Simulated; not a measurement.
# InP: a line through a two-coordinate scan

One line of a two-coordinate grid on InP (P6_3mc, No. 186; 4 atoms in the cell): equal normal strain along x, y and z is varied, at amplitude of mode 4 (50 cm⁻¹) = −0.072 Å.

Computed with an electronic-structure code (DFT PBEsol, scalar-relativistic, plane waves, PAW, unless a step's input says otherwise).

**1. Starting point**

The structure is hexagonal, space group P6_3mc (No. 186). Conventional cell: a = 4.149 Å, b = 4.149 Å, c = 6.811 Å, α = 90.00°, β = 90.00°, γ = 120.00°. In (site symmetry 3m) is surrounded by 4 P at 2.54 to 2.55 Å. P (site symmetry 3m) has 4 In at 2.54 to 2.55 Å as nearest neighbours.

Structure file:

```
In P
1.0
     4.14869    0.00000    0.00000
    -2.07434    3.59287    0.00000
     0.00000    0.00000    6.81099
In P
2 2
Direct
  0.66667 0.33333 0.50022
  0.33333 0.66667 0.00022
  0.66667 0.33333 0.87478
  0.33333 0.66667 0.37478
```

It goes back to a database entry, which need not be the stable form.

This cell was relaxed beforehand with the same method: volume 25.38 Å³/atom, gap on the mesh 0.63 eV.

**2. What is varied**

The energy is mapped over a normal mode and a strain (zone-centre modes of the cell shown) (x along [1 0 0], y along [1 2 0], z along [0 0 1] of the conventional cell).

The axes are (1) amplitude of mode 4 (50 cm⁻¹), largest displacement in the unstrained cell: 7 values from −0.215 Å; (2) equal normal strain along x, y and z: 7 values from −2.50 %.

Nothing else is relaxed (the pattern is fixed in fractional coordinates). Energies count from the relaxed high-symmetry cell. Points are written as (first, second).

The modes come from a phonon run on the reference cell, made beforehand.

Displacement patterns for an amplitude of 1 (Å):

```csv
atom,x1,y1,z1
In1,1.000,0.000,0.000
In2,-1.000,0.000,0.000
P3,-0.896,0.000,0.000
P4,0.896,0.000,0.000
```

**3. The run at (−0.072 Å, −2.50 %)**

input.yaml reads:

```yaml
crystal:
  lattice:
    - [4.0449682529, 0.0, 0.0]
    - [-2.0224841265, 3.5030452645, 0.0]
    - [0.0, 0.0, 6.6407115508]
  atoms:
    - { symbol: In, position: [0.6493840836, 0.3333333333, 0.5002244452] }
    - { symbol: In, position: [0.3506159164, 0.6666666667, 0.0002244452] }
    - { symbol: P, position: [0.682144377, 0.3333333333, 0.8747765548] }
    - { symbol: P, position: [0.317855623, 0.6666666667, 0.3747765548] }
basis:
  ecutwfc: 420
kpoints:
  mp_grid: { grid: [9, 9, 4] }
hamiltonian:
  xc: pbesol
scf:
  occupations: { method: gaussian, width: 0.05 }
output:
  forces: true
  stress: true
  eigenvalues: true
```

Command:

```
dft run input.yaml --threads 1 --pin off --max-ram 2048MiB --backend cpu --events-out ev --progress --plain --runs-dir out
```

Log (excerpt; [...] marks lines left out):

```text
Warning: RAYON_NUM_THREADS=1 ignored (pool sized by the plan → 1); use --threads N
[...]
Pseudopotentials: kind: paw
Pseudopotential: In, paw, valence charge 13, recommended cutoff 420 eV (normal), In.paw
Pseudopotential: P, paw, valence charge 5, recommended cutoff 420 eV (normal), P.paw
Functional definition: PBEsol
[...]
Crystal: 4 atoms, lattice volume = 94.097 Å³
Basis set: ecut = 420 eV, 1811 PW (Γ), exchange–correlation on 60×60×90 points (8 copies of the dense FFT grid, shifted against one another)
Bands: 22, of which v1, the nominal top of the filled ones, is band 18 counted from 1 (17 counted from 0)
Symmetry: 2 space group operations
Space group: P21 (ITA 4), of the structure as read, at distance tolerance 4.5e-5 Å
k-points: 123 of 324 (time reversal used)
[...]
SCF iter   1: F=—  HF=-12531.595858 eV  |F-HF|=—  |Δ(HF+E_count)|=         —  Δρ=5.61e-3  dr2=4.50e-2  ethr=1.77e-3  ⟨swp⟩=8.0  Hψ=15085  notcnv=0
[...]
SCF iter   6: F=-12531.580743 eV  HF=-12531.580743 eV  |F-HF|=1.14e-7  |Δ(HF+E_count)|=   2.86e-6  Δρ=8.15e-6  dr2=7.85e-8  ethr=2.78e-10  ⟨swp⟩=5.8  Hψ=14541  notcnv=0
[...]
SCF converged after 6 iterations
Free energy (F): -12531.580743 eV
[...]
E sigma→0 (E₀):  -12531.580743 eV
Fermi energy:    8.370624 eV
[...]
--- Forces (eV/Å), atoms counted from 1 ---
  atom   1  In     0.07316585    -0.00379577     0.04541368
  atom   2  In    -0.07316585     0.00379577     0.04541368
  atom   3  P      0.01363857    -0.00036120    -0.04541115
  atom   4  P     -0.01363857     0.00036120    -0.04541115
[...]
--- Stress (GPa, compression-positive) ---
        5.983836       0.031422       0.000000
        0.031422       6.019028       0.000000
        0.000000       0.000000       5.832382
  P = ⅓ Tr σ = 5.9451 GPa (59.451 kbar)
--- Band table (eV; the first three rows and the last of 123) ---
  k-point 0: bands = ["-6.6946", "-6.5377", "-6.5324", "-6.5234", "-6.5004", "-6.4967", "-6.3695", "-6.3613", "-6.3276", "-6.3165", "-4.2561", "-2.2684", "1.6048", "6.6653", "6.6932", "7.7174", "7.7885", "7.8610", "8.8802", "9.1223", "11.5823", "11.8115"]
[...]
```

It took 23 s on 1 thread of Arm Neoverse V1, shared host; peak memory 0.46 GiB.

Energy on the map's scale: 134 meV.

**4. The run at (−0.072 Å, −1.67 %)**

input.yaml: that of step 3 with these lines changed.

```diff
@@ -2,5 +2,5 @@
   lattice:
-    - [4.0449682529, 0.0, 0.0]
-    - [-2.0224841265, 3.5030452645, 0.0]
-    - [0.0, 0.0, 6.6407115508]
+    - [4.0794023416, 0.0, 0.0]
+    - [-2.0397011708, 3.5328660601, 0.0]
+    - [0.0, 0.0, 6.6972427363]
   atoms:
```

Command:

```
dft run input.yaml --threads 1 --pin off --max-ram 2048MiB --backend cpu --events-out ev --progress --plain --runs-dir out
```

Log (excerpt; [...] marks lines left out):

```text
[...]
SCF converged after 6 iterations
Free energy (F): -12531.653385 eV
[...]
E sigma→0 (E₀):  -12531.653385 eV
Fermi energy:    7.956049 eV
[...]
--- Forces (eV/Å), atoms counted from 1 ---
  atom   1  In     0.07482914    -0.00369152     0.03560608
  atom   2  In    -0.07482914     0.00369152     0.03560608
  atom   3  P      0.00171796    -0.00038023    -0.03560055
  atom   4  P     -0.00171796     0.00038023    -0.03560055
[...]
--- Stress (GPa, compression-positive) ---
        3.744126       0.056615       0.000000
        0.056615       3.780895       0.000000
        0.000000       0.000000       3.600640
  P = ⅓ Tr σ = 3.7086 GPa (37.086 kbar)
--- Band table (eV; the first three rows and the last of 123) ---
  k-point 0: bands = ["-6.9578", "-6.8159", "-6.8106", "-6.8030", "-6.7816", "-6.7779", "-6.6606", "-6.6527", "-6.6220", "-6.6119", "-4.4101", "-2.5151", "1.4103", "6.3625", "6.3894", "7.3769", "7.4442", "7.5159", "8.3962", "8.7263", "11.2483", "11.4716"]
[...]
```

Run time: 24 s. Hardware: 1 thread of Arm Neoverse V1, shared host; peak memory 0.46 GiB.

That is 61 meV from the zero.

**5. Point (−0.072 Å, −0.83 %)**

input.yaml: that of step 4 with these lines changed.

```diff
@@ -2,5 +2,5 @@
   lattice:
-    - [4.0794023416, 0.0, 0.0]
-    - [-2.0397011708, 3.5328660601, 0.0]
-    - [0.0, 0.0, 6.6972427363]
+    - [4.1142512989, 0.0, 0.0]
+    - [-2.0571256494, 3.5630461424, 0.0]
+    - [0.0, 0.0, 6.7544550204]
   atoms:
```

Command:

```
dft run input.yaml --threads 1 --pin off --max-ram 2048MiB --backend cpu --events-out ev --progress --plain --runs-dir out
```

Log (excerpt; [...] marks lines left out):

```text
[...]
SCF converged after 6 iterations
Free energy (F): -12531.695117 eV
[...]
E sigma→0 (E₀):  -12531.695117 eV
Fermi energy:    7.549612 eV
[...]
--- Forces (eV/Å), atoms counted from 1 ---
  atom   1  In     0.07611408    -0.00359074     0.02651269
  atom   2  In    -0.07611408     0.00359074     0.02651269
  atom   3  P     -0.00938425    -0.00039925    -0.02650314
  atom   4  P      0.00938425     0.00039925    -0.02650314
[...]
--- Stress (GPa, compression-positive) ---
        1.730630       0.079333       0.000000
        0.079333       1.768622       0.000000
        0.000000       0.000000       1.595802
  P = ⅓ Tr σ = 1.6984 GPa (16.984 kbar)
--- Band table (eV; the first three rows and the last of 123) ---
  k-point 0: bands = ["-7.2193", "-7.0911", "-7.0860", "-7.0797", "-7.0598", "-7.0560", "-6.9481", "-6.9405", "-6.9126", "-6.9035", "-4.5612", "-2.7558", "1.2192", "6.0672", "6.0931", "7.0449", "7.1087", "7.1796", "7.9196", "8.3384", "10.9206", "11.1380"]
[...]
```

Run time: 25 s. Hardware: 1 thread of Arm Neoverse V1, shared host; peak memory 0.47 GiB.

On the map this point reads 19 meV.

**6. The run at (−0.072 Å, 0.00 %)**

input.yaml: that of step 5 with these lines changed.

```diff
@@ -2,5 +2,5 @@
   lattice:
-    - [4.1142512989, 0.0, 0.0]
-    - [-2.0571256494, 3.5630461424, 0.0]
-    - [0.0, 0.0, 6.7544550204]
+    - [4.1486853876, 0.0, 0.0]
+    - [-2.0743426938, 3.592866938, 0.0]
+    - [0.0, 0.0, 6.8109862059]
   atoms:
```

Command:

```
dft run input.yaml --threads 1 --pin off --max-ram 2048MiB --backend cpu --events-out ev --progress --plain --runs-dir out
```

Log (excerpt; [...] marks lines left out):

```text
Warning: RAYON_NUM_THREADS=1 ignored (pool sized by the plan → 1); use --threads N
[...]
[... 4 set-up lines as earlier in the session ...]
[...]
Crystal: 4 atoms, lattice volume = 101.522 Å³
Basis set: ecut = 420 eV, 1973 PW (Γ), exchange–correlation on 60×60×96 points (8 copies of the dense FFT grid, shifted against one another)
Bands: 22, of which v1, the nominal top of the filled ones, is band 18 counted from 1 (17 counted from 0)
[... 1 set-up line as earlier in the session ...]
Space group: P21 (ITA 4), of the structure as read, at distance tolerance 4.7e-5 Å
k-points: 123 of 324 (time reversal used)
[...]
SCF converged after 7 iterations
Free energy (F): -12531.707621 eV
[...]
E sigma→0 (E₀):  -12531.707621 eV
Fermi energy:    7.160617 eV
[...]
--- Forces (eV/Å), atoms counted from 1 ---
  atom   1  In     0.07703008    -0.00349515     0.01826762
  atom   2  In    -0.07703008     0.00349515     0.01826762
  atom   3  P     -0.01945416    -0.00041732    -0.01826884
  atom   4  P      0.01945416     0.00041732    -0.01826884
[...]
--- Stress (GPa, compression-positive) ---
       -0.031603       0.099252       0.000000
        0.099252       0.007277       0.000000
        0.000000       0.000000      -0.157176
  P = ⅓ Tr σ = -0.0605 GPa (-0.605 kbar)
--- Band table (eV; the first three rows and the last of 123) ---
  k-point 0: bands = ["-7.4729", "-7.3572", "-7.3522", "-7.3470", "-7.3285", "-7.3247", "-7.2254", "-7.2181", "-7.1927", "-7.1844", "-4.7063", "-2.9852", "1.0358", "5.7857", "5.8108", "6.7287", "6.7895", "6.8595", "7.4617", "7.9674", "10.6066", "10.8185"]
[...]
```

Wall time 28 s (1 thread of Arm Neoverse V1, shared host); peak memory 0.48 GiB.

Energy on the map's scale: 7 meV.

**7. The run at (−0.072 Å, 0.83 %)**

input.yaml: that of step 6 with these lines changed.

```diff
@@ -2,5 +2,5 @@
   lattice:
-    - [4.1486853876, 0.0, 0.0]
-    - [-2.0743426938, 3.592866938, 0.0]
-    - [0.0, 0.0, 6.8109862059]
+    - [4.1831194763, 0.0, 0.0]
+    - [-2.0915597382, 3.6226877336, 0.0]
+    - [0.0, 0.0, 6.8675173914]
   atoms:
```

Command:

```
dft run input.yaml --threads 1 --pin off --max-ram 2048MiB --backend cpu --events-out ev --progress --plain --runs-dir out
```

Log (excerpt; [...] marks lines left out):

```text
[...]
SCF converged after 7 iterations
Free energy (F): -12531.694001 eV
[...]
E sigma→0 (E₀):  -12531.694001 eV
Fermi energy:    6.783998 eV
[...]
--- Forces (eV/Å), atoms counted from 1 ---
  atom   1  In     0.07760594    -0.00340542     0.01072214
  atom   2  In    -0.07760594     0.00340542     0.01072214
  atom   3  P     -0.02869175    -0.00043614    -0.01072163
  atom   4  P      0.02869175     0.00043614    -0.01072163
[...]
--- Stress (GPa, compression-positive) ---
       -1.589014       0.116865       0.000000
        0.116865      -1.549513       0.000000
        0.000000       0.000000      -1.704470
  P = ⅓ Tr σ = -1.6143 GPa (-16.143 kbar)
--- Band table (eV; the first three rows and the last of 123) ---
  k-point 0: bands = ["-7.7217", "-7.6174", "-7.6124", "-7.6083", "-7.5911", "-7.5872", "-7.4960", "-7.4890", "-7.4658", "-7.4583", "-4.8472", "-3.2067", "0.8576", "5.5142", "5.5386", "6.4237", "6.4819", "6.5511", "7.0169", "7.6083", "10.3019", "10.5084"]
[...]
```

Wall time 29 s (1 thread of Arm Neoverse V1, shared host); peak memory 0.48 GiB.

Energy on the map's scale: 20 meV.

**8. Variant: basis.precision f64, eigensolver.kind davidson, scf.algorithm direct_min**

input.yaml: that of step 7 with these lines changed.

```diff
@@ -12,2 +12,3 @@
   ecutwfc: 420
+  precision: f64
 kpoints:
@@ -18,5 +19,7 @@
   occupations: { method: gaussian, width: 0.05 }
+  eigensolver: { kind: davidson }
+  algorithm: direct_min
 output:
   forces: true
+  eigenvalues: true
   stress: true
-  eigenvalues: true
```

Command:

```
dft run input.yaml --threads 1 --pin off --max-ram 2048MiB --backend cpu --events-out ev --progress --plain --runs-dir out
```

Log (excerpt; [...] marks lines left out):

```text
Warning: RAYON_NUM_THREADS=1 ignored (pool sized by the plan → 1); use --threads N
[...]
[... 4 set-up lines as earlier in the session ...]
[...]
Crystal: 4 atoms, lattice volume = 104.071 Å³
Basis set: ecut = 420 eV, 1985 PW (Γ), exchange–correlation on 60×60×96 points (8 copies of the dense FFT grid, shifted against one another)
Bands: 22, of which v1, the nominal top of the filled ones, is band 18 counted from 1 (17 counted from 0)
[... 2 set-up lines as earlier in the session ...]
k-points: 123 of 324 (time reversal used)
[...]
Free energy (F): -12531.694001 eV
[...]
E sigma→0 (E₀):  -12531.694001 eV
Fermi energy:    6.784000 eV
[...]
--- Forces (eV/Å), atoms counted from 1 ---
  atom   1  In     0.07758602    -0.00340344     0.01074536
  atom   2  In    -0.07758602     0.00340344     0.01074536
  atom   3  P     -0.02870258    -0.00043544    -0.01072414
  atom   4  P      0.02870258     0.00043544    -0.01072414
[...]
--- Stress (GPa, compression-positive) ---
       -1.588951       0.116901       0.000000
        0.116901      -1.549444       0.000000
        0.000000       0.000000      -1.704496
  P = ⅓ Tr σ = -1.6143 GPa (-16.143 kbar)
--- Band table (eV; the first three rows and the last of 123) ---
  k-point 0: bands = ["-7.7218", "-7.6175", "-7.6125", "-7.6084", "-7.5912", "-7.5873", "-7.4961", "-7.4891", "-7.4659", "-7.4584", "-4.8472", "-3.2067", "0.8575", "5.5142", "5.5386", "6.4237", "6.4819", "6.5511", "7.0169", "7.6083", "10.3019", "10.5084"]
[...]
```

Wall time 84 s (1 thread of Arm Neoverse V1, shared host); peak memory 0.7 GiB.

```csv
run,ending,energy change,pressure (GPa),gap (eV),force (eV/Å),cycles,time
step 7,converged,0,-1.6,0.47,0.08,7,29 s
variant,converged,0.0 meV/atom,-1.6,0.47,0.08,6,84 s
```

With the changed arithmetic precision and solver the energy agrees within 0.5 meV/atom. Cost: 6 SCF cycles against 7, 84 s against 29 s.

**9. Grid point (−0.072 Å, 1.67 %)**

input.yaml: that of step 7 with these lines changed.

```diff
@@ -2,5 +2,5 @@
   lattice:
-    - [4.1831194763, 0.0, 0.0]
-    - [-2.0915597382, 3.6226877336, 0.0]
-    - [0.0, 0.0, 6.8675173914]
+    - [4.2179684336, 0.0, 0.0]
+    - [-2.1089842168, 3.6528678158, 0.0]
+    - [0.0, 0.0, 6.9247296755]
   atoms:
```

Command:

```
dft run input.yaml --threads 1 --pin off --max-ram 2048MiB --backend cpu --events-out ev --progress --plain --runs-dir out
```

Log (excerpt; [...] marks lines left out):

```text
Warning: RAYON_NUM_THREADS=1 ignored (pool sized by the plan → 1); use --threads N
[...]
[... 4 set-up lines as earlier in the session ...]
[...]
Crystal: 4 atoms, lattice volume = 106.694 Å³
Basis set: ecut = 420 eV, 2069 PW (Γ), exchange–correlation on 60×60×96 points (8 copies of the dense FFT grid, shifted against one another)
Bands: 22, of which v1, the nominal top of the filled ones, is band 18 counted from 1 (17 counted from 0)
[... 2 set-up lines as earlier in the session ...]
k-points: 123 of 324 (time reversal used)
[...]
SCF converged after 7 iterations
Free energy (F): -12531.655983 eV
[...]
E sigma→0 (E₀):  -12531.655983 eV
Fermi energy:    6.415093 eV
[...]
--- Forces (eV/Å), atoms counted from 1 ---
  atom   1  In     0.07788303    -0.00331939     0.00372342
  atom   2  In    -0.07788303     0.00331939     0.00372342
  atom   3  P     -0.03723984    -0.00045444    -0.00372142
  atom   4  P      0.03723984     0.00045444    -0.00372142
[...]
--- Stress (GPa, compression-positive) ---
       -2.975960       0.132508       0.000000
        0.132508      -2.936079       0.000000
        0.000000       0.000000      -3.080778
  P = ⅓ Tr σ = -2.9976 GPa (-29.976 kbar)
--- Band table (eV; the first three rows and the last of 123) ---
  k-point 0: bands = ["-7.9687", "-7.8749", "-7.8699", "-7.8668", "-7.8509", "-7.8469", "-7.7632", "-7.7564", "-7.7354", "-7.7286", "-4.9858", "-3.4232", "0.6821", "5.2490", "5.2727", "6.1255", "6.1819", "6.2501", "6.5801", "7.2564", "10.0026", "10.2038"]
[...]
```

Wall time 27 s (1 thread of Arm Neoverse V1, shared host); peak memory 0.48 GiB.

On the map this point reads 58 meV.

**10. The run at (−0.072 Å, 2.50 %)**

input.yaml: that of step 9 with these lines changed.

```diff
@@ -2,5 +2,5 @@
   lattice:
-    - [4.2179684336, 0.0, 0.0]
-    - [-2.1089842168, 3.6528678158, 0.0]
-    - [0.0, 0.0, 6.9247296755]
+    - [4.2524025223, 0.0, 0.0]
+    - [-2.1262012612, 3.6826886114, 0.0]
+    - [0.0, 0.0, 6.981260861]
   atoms:
```

Command:

```
dft run input.yaml --threads 1 --pin off --max-ram 2048MiB --backend cpu --events-out ev --progress --plain --runs-dir out
```

Log (excerpt; [...] marks lines left out):

```text
Warning: RAYON_NUM_THREADS=1 ignored (pool sized by the plan → 1); use --threads N
[...]
[... 4 set-up lines as earlier in the session ...]
[...]
Crystal: 4 atoms, lattice volume = 109.328 Å³
Basis set: ecut = 420 eV, 2105 PW (Γ), exchange–correlation on 60×60×96 points (8 copies of the dense FFT grid, shifted against one another)
Bands: 22, of which v1, the nominal top of the filled ones, is band 18 counted from 1 (17 counted from 0)
[... 1 set-up line as earlier in the session ...]
Space group: P21 (ITA 4), of the structure as read, at distance tolerance 4.8e-5 Å
k-points: 123 of 324 (time reversal used)
[...]
SCF converged after 7 iterations
Free energy (F): -12531.596593 eV
[...]
E sigma→0 (E₀):  -12531.596592 eV
Entropy (-TS):   -0.000003 eV (-0.001 meV/atom)
Fermi energy:    6.062849 eV
[...]
--- Forces (eV/Å), atoms counted from 1 ---
  atom   1  In     0.07785817    -0.00323946    -0.00268508
  atom   2  In    -0.07785817     0.00323946    -0.00268508
  atom   3  P     -0.04493417    -0.00047447     0.00268911
  atom   4  P      0.04493417     0.00047447     0.00268911
[...]
--- Stress (GPa, compression-positive) ---
       -4.176869       0.145911       0.000000
        0.145911      -4.136862       0.000000
        0.000000       0.000000      -4.269428
  P = ⅓ Tr σ = -4.1944 GPa (-41.944 kbar)
--- Band table (eV; the first three rows and the last of 123) ---
  k-point 0: bands = ["-8.2078", "-8.1234", "-8.1184", "-8.1163", "-8.1015", "-8.0974", "-8.0207", "-8.0141", "-7.9950", "-7.9889", "-5.1192", "-3.6299", "0.5135", "4.9961", "5.0193", "5.8401", "5.8962", "5.9634", "6.1623", "6.9200", "9.7156", "9.9118"]
[...]
```

Wall time 27 s (1 thread of Arm Neoverse V1, shared host); peak memory 0.49 GiB.

That is 118 meV from the zero.

**11. Results**

| equal normal strain along x, y and z (%) | step | energy (meV) | slope (meV per %) | pressure (GPa) | band gap on the k-mesh (eV) | largest force on an atom (eV/Å) |
| --- | --- | --- | --- | --- | --- | --- |
| −2.50 | 3 | 134 | −107 | 5.9 | 1.02 | 0.086 |
| −1.67 | 4 | 61 | −68 | 3.7 | 0.88 | 0.083 |
| −0.83 | 5 | 19 | −32 | 1.7 | 0.74 | 0.081 |
| 0.00 | 6 | 7 | 1 | −0.1 | 0.60 | 0.079 |
| 0.83 | 7 | 20 | 31 | −1.6 | 0.47 | 0.078 |
| 1.67 | 9 | 58 | 59 | −3.0 | 0.33 | 0.078 |
| 2.50 | 10 | 118 | 84 | −4.2 | 0.20 | 0.078 |

Energies count from the relaxed high-symmetry cell. Slopes come from the forces and the stress, not from differences of energies.

```csv
run,outcome
"step 8, run with basis.precision f64, eigensolver.kind davidson, scf.algorithm direct_min (against step 7)",0.0 meV/atom
```

Along the line the energy is lowest at 0.00 %, 7 meV from the zero. A fit to energies and slopes at the lowest point and its two neighbours puts the minimum at −0.029 %, with a curvature of about 38 meV per %². The highest point, at −2.50 %, lies 127 meV above the lowest. This is one cut through a surface in two coordinates; the map's lowest point lies off it. A rigid map gives upper bounds: relaxing the other coordinates can only lower a point.
